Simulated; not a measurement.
**CHGa₂ (quartet): correlated methods under varied settings at a displaced geometry (v1)**

Aim: run CHGa₂ (quartet) at one geometry under a spread of methods and options, and see what each costs and gives.

Method: the settings change from run to run; program: unnamed code, Gaussian basis.

33 further runs of the same task are left out: 2 for a known fault of the program, 20 that didn't finish, 11 set aside as unsound or not needed. Runs told in other sessions of the task aren't counted.

## (1) The system

The geometry is a PBE0/def2-TZVP stationary point (not a proven minimum) with its atoms shifted at random (size 0.040 Å). No spin-orbit coupling is included. The filled d shell of Ga may be among the frozen orbitals whatever the setting's name suggests.

4 atoms, charge 0, spin multiplicity 4.

Atoms are counted from 1 here; the program's logs count them from 0.

Bond lengths: C1–Ga2 1.988 Å, Ga2–Ga3 2.705 Å, Ga3–H4 1.809 Å. Angles: C1–Ga2–Ga3 150.8°, Ga2–Ga3–H4 47.4°.

Geometry (Å):

```xyz
4
charge 0, multiplicity 4
C    -0.02080    0.55027    2.92871
Ga   -0.02164   -0.21248    1.09264
Ga    0.02633    0.09920   -1.59388
H    -0.07645    1.27905   -0.22590
```

## (2) BCCD(T) on UHF/cc-pVDZ

File in.yaml:

```yaml
crystal:
  periodic: [false, false, false]
  atoms:
    - {symbol: C, position_ang: [-0.020804, 0.550273, 2.928706]}
    - {symbol: Ga, position_ang: [-0.021637, -0.212480, 1.092639]}
    - {symbol: Ga, position_ang: [0.026327, 0.099198, -1.593881]}
    - {symbol: H, position_ang: [-0.076450, 1.279052, -0.225900]}
basis:
  gaussian: {orbitals: cc-pVDZ}
magnetization: {spin_polarized: true, initial_magnetization: 3}
correlation: {method: bccd_t, electrons: outside_noble_gas}
scf: {lower_state_search: off}
output: {forces: true}
```

On the command line:

```
$ dft run in.yaml --threads 1 --pin off --events-out ev --progress --plain --max-ram 2393MiB
```

Output (excerpt; [...] marks lines left out):

```text
Functional definition: HF
  name "HF"
  cite "Fock, Z. Phys. 61, 126 (1930) doi:10.1007/BF01340294"
  parent pbe
[...]
823 factors; integrals over basis functions are off by at most 1.0e-3 eV
[...]
mean field -105708.74114045 eV, -3884.7245849534 hartree, gradient 1.6e-6 eV, S^2 3.798688; 0 other end points of the search recorded, 0 dependent functions left out
29 core orbitals not correlated: weight in the atoms' cores, before any rotation towards them, 0.997 or more for the frozen orbitals, at most 0.006 for the correlated occupied ones
reference -105708.74114045 eV, -3884.7245849534 hartree; 7, 4 occupied and 37, 40 virtual orbitals, 823 factors
second order -4.47869252 eV of doubles, -0.00000000 eV of singles
cycle   1  -5.33182075 eV  change   -8.5e-1 eV  update   9.7e-2
[...]
cycle  21  -5.74320350 eV  change    1.1e-7 eV  update   1.8e-7
perturbative correction -0.24440925 eV, -0.0089818743 hartree
[...]
Total energy: -105714.72875320 eV, -3884.9446256633 hartree
Atom 0 at    -0.020804     0.550273     2.928706 Å, force    -0.005118     0.165438     0.309231 eV/Å
Atom 1 at    -0.021637    -0.212480     1.092639 Å, force     0.006700    -0.287280    -0.096595 eV/Å
Atom 2 at     0.026327     0.099198    -1.593881 Å, force     0.004172    -0.045188    -0.242575 eV/Å
Atom 3 at    -0.076450     1.279052    -0.225900 Å, force    -0.005753     0.167029     0.029940 eV/Å
Dipole moment:    -0.002206    -0.082621    -0.515585 e Å
Checks for a lower state left out: starts, cluster_reference, orbital_swaps, neighbouring_geometries, increment
```

Run time: 16 s. Hardware: 1 thread of Arm Neoverse V1, shared host; peak memory 0.32 GiB.

From the report: ⟨S²⟩ of the determinant 3.799 (pure quartet: 3.75); correlation -5.9876 eV; largest double amplitude 0.07.

## (3) CCSD on ROHF/cc-pVDZ

in.yaml: that of step 2 with these lines changed.

```diff
@@ -9,5 +9,3 @@
   gaussian: {orbitals: cc-pVDZ}
-magnetization: {spin_polarized: true, initial_magnetization: 3}
-correlation: {method: bccd_t, electrons: outside_noble_gas}
-scf: {lower_state_search: off}
-output: {forces: true}
+magnetization: {spin_polarized: false, initial_magnetization: 3}
+correlation: {method: ccsd, electrons: outside_noble_gas}
```

The command is unchanged.

Output (excerpt; [...] marks lines left out):

```text
Functional definition: HF
  name "HF"
  cite "Fock, Z. Phys. 61, 126 (1930) doi:10.1007/BF01340294"
  parent pbe
[...]
823 factors; integrals over basis functions are off by at most 1.0e-3 eV
[...]
mean field -105708.64704359 eV, -3884.7211269576 hartree, gradient 4.0e-6 eV, S^2 3.750000; 5 other end points of the search recorded, 0 dependent functions left out
[...]
determinant -105708.64704359 eV, -3884.7211269576 hartree, with singles and doubles -105714.49075859 eV, -3884.9358795229 hartree
determinant -105705.95699199 eV, -3884.6222693847 hartree, with singles and doubles -105712.16555622 eV, -3884.8504299118 hartree
determinant -105705.84688673 eV, -3884.6182230909 hartree, with singles and doubles -105712.38057513 eV, -3884.8583317109 hartree
determinant -105705.41016613 eV, -3884.6021739049 hartree, with singles and doubles -105712.02856193 eV, -3884.8453954646 hartree
29 core orbitals not correlated: weight in the atoms' cores, before any rotation towards them, 0.997 or more for the frozen orbitals, at most 0.006 for the correlated occupied ones
reference -105708.64704359 eV, -3884.7211269576 hartree; 7, 4 occupied and 37, 40 virtual orbitals, 823 factors
second order -4.50939115 eV of doubles, -0.04109425 eV of singles
cycle   1  -5.84403979 eV  change   -3.2e-4 eV  update   4.0e-3
[...]
cycle   9  -5.85105005 eV  change    2.2e-6 eV  update   8.9e-6
Total energy: -105714.49809365 eV, -3884.9361490811 hartree
```

It took 19 s on 1 thread of Arm Neoverse V1, shared host.

From the report: correlation -5.8511 eV; T1 0.049; largest double amplitude 0.08.

## (4) MP2 on ROHF/cc-pVDZ

in.yaml: that of step 3 with these lines changed.

```diff
@@ -10,2 +10,4 @@
 magnetization: {spin_polarized: false, initial_magnetization: 3}
-correlation: {method: ccsd, electrons: outside_noble_gas}
+correlation: {method: mp2, electrons: outside_noble_gas}
+scf: {lower_state_search: off}
+output: {forces: true}
```

Same command.

Output (excerpt; [...] marks lines left out):

```text
Functional definition: HF
  name "HF"
  cite "Fock, Z. Phys. 61, 126 (1930) doi:10.1007/BF01340294"
  parent pbe
[...]
823 factors; integrals over basis functions are off by at most 1.0e-3 eV
[...]
mean field -105708.64704359 eV, -3884.7211269576 hartree, gradient 4.0e-6 eV, S^2 3.750000; 0 other end points of the search recorded, 0 dependent functions left out
29 core orbitals not correlated: weight in the atoms' cores, before any rotation towards them, 0.997 or more for the frozen orbitals, at most 0.006 for the correlated occupied ones
reference -105708.64704359 eV, -3884.7211269576 hartree; 7, 4 occupied and 37, 40 virtual orbitals, 823 factors
second order -4.50939115 eV of doubles, -0.04109425 eV of singles
[...]
Total energy: -105713.19752900 eV, -3884.8883542119 hartree
Atom 0 at    -0.020804     0.550273     2.928706 Å, force    -0.006206     0.210388     0.365921 eV/Å
Atom 1 at    -0.021637    -0.212480     1.092639 Å, force     0.009343    -0.350142    -0.205597 eV/Å
Atom 2 at     0.026327     0.099198    -1.593881 Å, force     0.000678    -0.026541    -0.168108 eV/Å
Atom 3 at    -0.076450     1.279052    -0.225900 Å, force    -0.003815     0.166295     0.007784 eV/Å
Dipole moment:    -0.003288    -0.072782    -0.463576 e Å
Checks for a lower state left out: starts, cluster_reference, orbital_swaps, neighbouring_geometries, increment
```

It took 5.5 s on 1 thread of Arm Neoverse V1, shared host.

## (5) HF (UHF)/cc-pVDZ

File in.yaml:

```yaml
crystal:
  periodic: [false, false, false]
  atoms:
    - {symbol: C, position_ang: [-0.020804, 0.550273, 2.928706]}
    - {symbol: Ga, position_ang: [-0.021637, -0.212480, 1.092639]}
    - {symbol: Ga, position_ang: [0.026327, 0.099198, -1.593881]}
    - {symbol: H, position_ang: [-0.076450, 1.279052, -0.225900]}
basis:
  gaussian: {orbitals: cc-pVDZ, fitting: {mean_field: def2-universal-jkfit}}
magnetization: {spin_polarized: true, initial_magnetization: 3}
hamiltonian: {xc: hf, pseudopotentials: {relativity: scalar}}
accuracy: high
output: {orbitals: {seedname: orbitals}}
```

Same command.

Output:

```text
Functional definition: HF
  name "HF"
  cite "Fock, Z. Phys. 61, 126 (1930) doi:10.1007/BF01340294"
  parent pbe
  exchange = exact_x
  correlation = 0
625 factors; integrals over basis functions are off by at most 4.3e-1 eV
mean field evaluation 1: about -106525.3820 eV, gradient 1.1e1 eV
mean field evaluation 2: about -106526.7588 eV, gradient 6.1e0 eV
mean field evaluation 4: about -106527.3793 eV, gradient 1.4e0 eV
mean field evaluation 8: about -106527.5195 eV, gradient 6.7e-3 eV
mean field evaluation 16: about -106527.4789 eV, gradient 3.9e-1 eV
mean field evaluation 32: about -106527.1008 eV, gradient 1.9e0 eV
mean field evaluation 64: about -106524.7891 eV, gradient 6.0e0 eV
mean field evaluation 96: about -106518.1310 eV, gradient 7.3e0 eV
mean field evaluation 128: about -106524.5624 eV, gradient 2.0e0 eV
mean field -106527.51949665 eV, -3914.8141345556 hartree, gradient 1.4e-8 eV, S^2 3.794607; 2 other end points of the search recorded, 0 dependent functions left out
reference -106527.51949665 eV, -3914.8141345556 hartree; 36, 33 occupied and 37, 40 virtual orbitals, 625 factors
Total energy: -106527.51949665 eV, -3914.8141345556 hartree
Relativity: scalar
```

Wall time 13 s (1 thread of Arm Neoverse V1, shared host).

From the report: ⟨S²⟩ of the determinant 3.795 (pure quartet: 3.75).

## (6) HF (UHF)/STO-3G

in.yaml: that of step 5 with these lines changed.

```diff
@@ -8,5 +8,5 @@
 basis:
-  gaussian: {orbitals: cc-pVDZ, fitting: {mean_field: def2-universal-jkfit}}
+  gaussian: {orbitals: STO-3G}
 magnetization: {spin_polarized: true, initial_magnetization: 3}
-hamiltonian: {xc: hf, pseudopotentials: {relativity: scalar}}
+hamiltonian: {xc: hf}
 accuracy: high
```

Same command.

Output (excerpt; [...] marks lines left out):

```text
Functional definition: HF
  name "HF"
  cite "Fock, Z. Phys. 61, 126 (1930) doi:10.1007/BF01340294"
  parent pbe
[...]
587 factors; integrals over basis functions are off by at most 1.0e-8 eV
[...]
mean field -104485.76989738 eV, -3839.7812207302 hartree, gradient 1.4e-8 eV, S^2 5.674298; 13 other end points of the search recorded, 0 dependent functions left out
reference -104485.76989738 eV, -3839.7812207302 hartree; 36, 33 occupied and 6, 9 virtual orbitals, 587 factors
Total energy: -104485.76989738 eV, -3839.7812207302 hartree
```

Run time: 24 s. Hardware: 1 thread of Arm Neoverse V1, shared host.

From the report: ⟨S²⟩ of the determinant 5.674 (pure quartet: 3.75). The determinant of HF (⟨S²⟩ 5.67) is far from a pure spin state, so its energy mixes those of several spin states; that is harmless only where they are near-degenerate.

## (7) MP2 on UHF/cc-pVDZ

in.yaml: that of step 6 with these lines changed.

```diff
@@ -8,6 +8,5 @@
 basis:
-  gaussian: {orbitals: STO-3G}
+  gaussian: {orbitals: cc-pVDZ}
 magnetization: {spin_polarized: true, initial_magnetization: 3}
-hamiltonian: {xc: hf}
-accuracy: high
-output: {orbitals: {seedname: orbitals}}
+hamiltonian: {pseudopotentials: {relativity: none}}
+correlation: {method: mp2, electrons: outside_noble_gas}
```

The command is unchanged.

Output (excerpt; [...] marks lines left out):

```text
Functional definition: HF
  name "HF"
  cite "Fock, Z. Phys. 61, 126 (1930) doi:10.1007/BF01340294"
  parent pbe
[...]
823 factors; integrals over basis functions are off by at most 1.0e-3 eV
[...]
mean field -105708.74114045 eV, -3884.7245849534 hartree, gradient 1.6e-6 eV, S^2 3.798688; 7 other end points of the search recorded, 0 dependent functions left out
29 core orbitals not correlated: weight in the atoms' cores, before any rotation towards them, 0.997 or more for the frozen orbitals, at most 0.006 for the correlated occupied ones
reference -105708.74114045 eV, -3884.7245849534 hartree; 7, 4 occupied and 37, 40 virtual orbitals, 823 factors
second order -4.47869252 eV of doubles, -0.00000000 eV of singles
Total energy: -105713.21983297 eV, -3884.8891738677 hartree
```

It took 7 s on 1 thread of Arm Neoverse V1, shared host.

From the report: ⟨S²⟩ of the determinant 3.799 (pure quartet: 3.75).

## (8) MP2 on UHF/cc-pVDZ

in.yaml: that of step 7 with these lines changed.

```diff
@@ -10,3 +10,3 @@
 magnetization: {spin_polarized: true, initial_magnetization: 3}
-hamiltonian: {pseudopotentials: {relativity: none}}
 correlation: {method: mp2, electrons: outside_noble_gas}
+accuracy: high
```

Same command.

Output (excerpt; [...] marks lines left out):

```text
Functional definition: HF
  name "HF"
  cite "Fock, Z. Phys. 61, 126 (1930) doi:10.1007/BF01340294"
  parent pbe
[...]
1562 factors; integrals over basis functions are off by at most 4.4e-9 eV
[...]
mean field -105708.74132041 eV, -3884.7245915667 hartree, gradient 1.4e-8 eV, S^2 3.798688; 7 other end points of the search recorded, 0 dependent functions left out
29 core orbitals not correlated: weight in the atoms' cores, before any rotation towards them, 0.997 or more for the frozen orbitals, at most 0.006 for the correlated occupied ones
reference -105708.74132041 eV, -3884.7245915667 hartree; 7, 4 occupied and 37, 40 virtual orbitals, 1562 factors
second order -4.47871712 eV of doubles, -0.00000000 eV of singles
Total energy: -105713.22003753 eV, -3884.8891813852 hartree
```

Wall time 9.5 s (1 thread of Arm Neoverse V1, shared host); peak memory 0.29 GiB.

From the report: ⟨S²⟩ of the determinant 3.799 (pure quartet: 3.75).

## (9) NEVPT2(3,5)/STO-3G

in.yaml: that of step 8 with these lines changed.

```diff
@@ -8,5 +8,5 @@
 basis:
-  gaussian: {orbitals: cc-pVDZ}
-magnetization: {spin_polarized: true, initial_magnetization: 3}
-correlation: {method: mp2, electrons: outside_noble_gas}
+  gaussian: {orbitals: STO-3G}
+magnetization: {spin_polarized: false, initial_magnetization: 3}
+correlation: {method: sc_nevpt2, electrons: outside_noble_gas, active_space: {window: {electrons: 3, orbitals: 5}}}
 accuracy: high
```

Launched as before.

Output (excerpt; [...] marks lines left out):

```text
Functional definition: HF
  name "HF"
  cite "Fock, Z. Phys. 61, 126 (1930) doi:10.1007/BF01340294"
  parent pbe
[...]
587 factors; integrals over basis functions are off by at most 1.0e-8 eV
[...]
mean field -104483.47386651 eV, -3839.6968431519 hartree, gradient 4.5e-8 eV, S^2 3.750000; 23 other end points of the search recorded, 0 dependent functions left out
reference -104483.47386651 eV, -3839.6968431519 hartree; 36, 33 occupied and 6, 9 virtual orbitals, 587 factors
state -104483.47400227 eV, -3839.6968481413 hartree
state -104483.47400227 eV, -3839.6968481413 hartree; corrected -104486.69182473 eV, -3839.8151009355 hartree
state -104479.62768265 eV, -3839.5554985023 hartree
state -104479.62768265 eV, -3839.5554985023 hartree; corrected -104482.48860840 eV, -3839.6606355844 hartree
state -104483.47400227 eV, -3839.6968481413 hartree; corrected -104486.69182473 eV, -3839.8151009355 hartree
state -104477.26307775 eV, -3839.4686008750 hartree
state -104477.26307775 eV, -3839.4686008750 hartree; corrected -104478.86820858 eV, -3839.5275883449 hartree
state -104483.47400227 eV, -3839.6968481413 hartree; corrected -104486.69182473 eV, -3839.8151009355 hartree
WARN: 2 active orbitals are nearly empty or full. The corrections depend on them more than the energy does, and are more stable in an active space without them
Total energy: -104486.69182473 eV, -3839.8151009355 hartree
```

It took 51 s on 1 thread of Arm Neoverse V1, shared host.

From the report: 10 determinants; active occupations 1.00, 1.00, 1.00, 0.00, 0.00. The report marks this result as in doubt.

## (10) MP2 on ROHF/STO-3G

in.yaml: that of step 9 with these lines changed.

```diff
@@ -10,3 +10,2 @@
 magnetization: {spin_polarized: false, initial_magnetization: 3}
-correlation: {method: sc_nevpt2, electrons: outside_noble_gas, active_space: {window: {electrons: 3, orbitals: 5}}}
-accuracy: high
+correlation: {method: mp2, electrons: all}
```

The command is unchanged.

Output (excerpt; [...] marks lines left out):

```text
Functional definition: HF
  name "HF"
  cite "Fock, Z. Phys. 61, 126 (1930) doi:10.1007/BF01340294"
  parent pbe
[...]
426 factors; integrals over basis functions are off by at most 1.3e-4 eV
[...]
mean field -104483.47352872 eV, -3839.6968307385 hartree, gradient 1.7e-6 eV, S^2 3.750000; 23 other end points of the search recorded, 0 dependent functions left out
[...]
unrestricted determinant -104484.60422823 eV, -3839.7383831791 hartree, S^2 5.6412
reference -104483.47352872 eV, -3839.6968307385 hartree; 36, 33 occupied and 6, 9 virtual orbitals, 426 factors
second order -3.48209742 eV of doubles, -0.01773083 eV of singles
Total energy: -104486.97335697 eV, -3839.8254470544 hartree
```

Run time: 30 s. Hardware: 1 thread of Arm Neoverse V1, shared host.

## (11) All runs side by side

 † marks a result that the program doubts.

```tsv
level	correlated	functions	energy (eV)	time
BCCD(T) on UHF/cc-pVDZ	outside noble gas	73	-105714.7288	16 s
CCSD on ROHF/cc-pVDZ	outside noble gas	73	-105714.4981	19 s
MP2 on ROHF/cc-pVDZ	outside noble gas	73	-105713.1975	5.5 s
HF (UHF)/cc-pVDZ (relativity set)		73	-106527.5195	13 s
HF (UHF)/STO-3G		42	-104485.7699	24 s
MP2 on UHF/cc-pVDZ	outside noble gas	73	-105713.2198	7 s
MP2 on UHF/cc-pVDZ	outside noble gas	73	-105713.2200	9.5 s
NEVPT2(3,5)/STO-3G †	outside noble gas	42	-104486.6918	51 s
MP2 on ROHF/STO-3G	all	42	-104486.9734	30 s
```

## (12) Summary of results

| quantity | value |
| --- | --- |
| runs | 9 |
| quickest | MP2 on ROHF/cc-pVDZ, 5.5 s |
| slowest | NEVPT2(3,5)/STO-3G †, 51 s |

**Reading.** Total energies in different bases, with other cores or another treatment of relativity can't be set against each other. «valence» and «outside noble gas» are the program's key words; the logs give how many orbitals each freezes, and for Ga to Kr the 3d shell needn't follow the word's plain sense. NEVPT2(3,5)/STO-3G † took 9 times as long as MP2 on ROHF/cc-pVDZ; the jobs differ in more than the method.
